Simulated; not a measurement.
**Cr3SnN: the effect of starting spin order**

The system is Cr3SnN.

```xyz
5
Lattice="3.9369 0.0000 0.0000 0.0000 3.9369 0.0000 0.0000 0.0000 3.9369" Properties=species:S:1:pos:R:3 pbc="T T T"
Sn    0.0000    0.0000    0.0000
Cr    1.9684    1.9684    0.0000
Cr    0.0000    1.9684    1.9684
Cr    1.9684    0.0000    1.9684
N     1.9684    1.9684    1.9684
```

The cell comes from a database or a generator and needn't be the stable form of this composition.

Alike in all runs:

- Program: an electronic-structure code
- Task: single point
- Functional: LDA
- Potentials or basis: built-in PAW
- Cutoff: 420 eV (not typed: the program's choice for these potentials)
- k mesh: 5 × 5 × 5
- Occupations: fermi-dirac, width 0.05 eV

| starting spin order | energy over the lowest run (meV/atom) | final net moment (μB) | final largest site moment (μB) |
| --- | --- | --- | --- |
| non-magnetic | ? | ? | ? |
| ferromagnetic | 0.0 | 0.33 | 0.74 |
| antiferromagnetic | 0.0 | 0.33 | 0.74 |
| ferrimagnetic | 0.0 | 0.33 | 0.74 |
| random collinear | 0.0 | -0.33 | 0.74 |

Task: What does the run with starting spin order non-magnetic give?

Result: Energy over the lowest run 4.9 meV/atom; final net moment 0.00 μB; final largest site moment 0.00 μB.

Caveats: the starting moments weren't kept (some runs).

Runs at the PBE level aren't shown here.

Time and hardware: 5 timed runs behind this (LDA single point; inputs of 5 atoms) needed 1.3 to 26 s of wall time each (median 7.2 s), on 2 threads of Arm Neoverse V1. Launch command: `dft run input.yaml --threads 2 --pin off --max-ram 5632MiB --backend cpu --events-out ev --progress --plain --runs-dir out`. The hosts were shared with other jobs. The program was a development build.
